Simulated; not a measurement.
**HfO2 under changes of volume**

One of the cells (11.532 Å³/atom); the others are scaled copies at fixed shape and fractional positions:

```
Hf O
1.0
     5.11800    0.00000    0.00000
     0.00000    5.18570    0.00000
    -0.85866    0.00000    5.21387
Hf O
4 8
Cartesian
  0.8021 2.3870 3.6914
  3.0279 4.9798 4.1294
  3.4573 2.7987 1.5224
  1.2314 0.2059 1.0845
  -0.3473 0.8733 4.4146
  4.1773 3.4661 3.4062
  4.6066 4.3124 0.7993
  0.0821 1.7196 1.8076
  1.4549 3.8473 5.1101
  2.3751 1.2544 2.7107
  2.8045 1.3384 0.1038
  1.8842 3.9313 2.5032
```

```yaml
Program: an electronic-structure code
Functional: LDA
Potentials_or_basis: built-in PAW
Cutoff: "420 eV (not typed: the program's choice for these potentials)"
k_mesh: 5 × 5 × 5
Occupations: fermi-dirac, width 0.05 eV
Spin: spin-orbit coupling, no magnetisation
```

```csv
volume (Å³/atom),energy over the lowest point (meV/atom),pressure (GPa),gap on the mesh (eV),largest force (eV/Å)
10.840,?,?,?,?
11.070,0.00,2.2,4.14,0.531
11.301,0.76,-3.2,4.08,0.470
11.532,9.01,-8.1,4.01,0.420
11.762,23.91,-12.5,3.94,0.382
11.993,44.78,-16.4,3.88,0.355
12.223,71.06,-20.0,3.82,0.339
```

What does the run at 10.840 Å³/atom give?

Energy over the lowest point 7.39 meV/atom; pressure 8.3 GPa; gap on the mesh 4.21 eV; largest force 0.601 eV/Å.

Worked out: A Birch-Murnaghan fit of order 3 (a polynomial in V^(-2/3)) to the other rows has its minimum at 11.16 Å³/atom with B0 = V·E''(V) = 266 GPa and B' = 4.2 at fixed shape and positions, which overstates the stiffness. It gives 7.47 meV/atom at 10.840 Å³/atom, against the run's 7.39, and -dE/dV = 8.3 GPa, against 8.3. 

Energies are extrapolated to zero smearing.

Caveats: odd divisions of the mesh miss points on the zone boundary, where band edges often lie, so the gap on the mesh can be too wide; the PAW data sets come from PBE, with cores solved anew for the run's functional, which leaves a small shift of forces and pressure.

A mesh can miss the band edges.

Timing: 7 timed runs behind this (LDA single point with spin-orbit coupling; inputs of 12 atoms) took 41 to 68 s of wall time each (median 44 s), on 2 threads of AMD EPYC 9B45 (Zen 5). Launch command: `dft run input.yaml --threads 2 --pin off --max-ram 5120MiB --backend cpu --events-out ev --progress --plain --runs-dir out`. The hosts were shared, so the times are rough. The program was a development build.
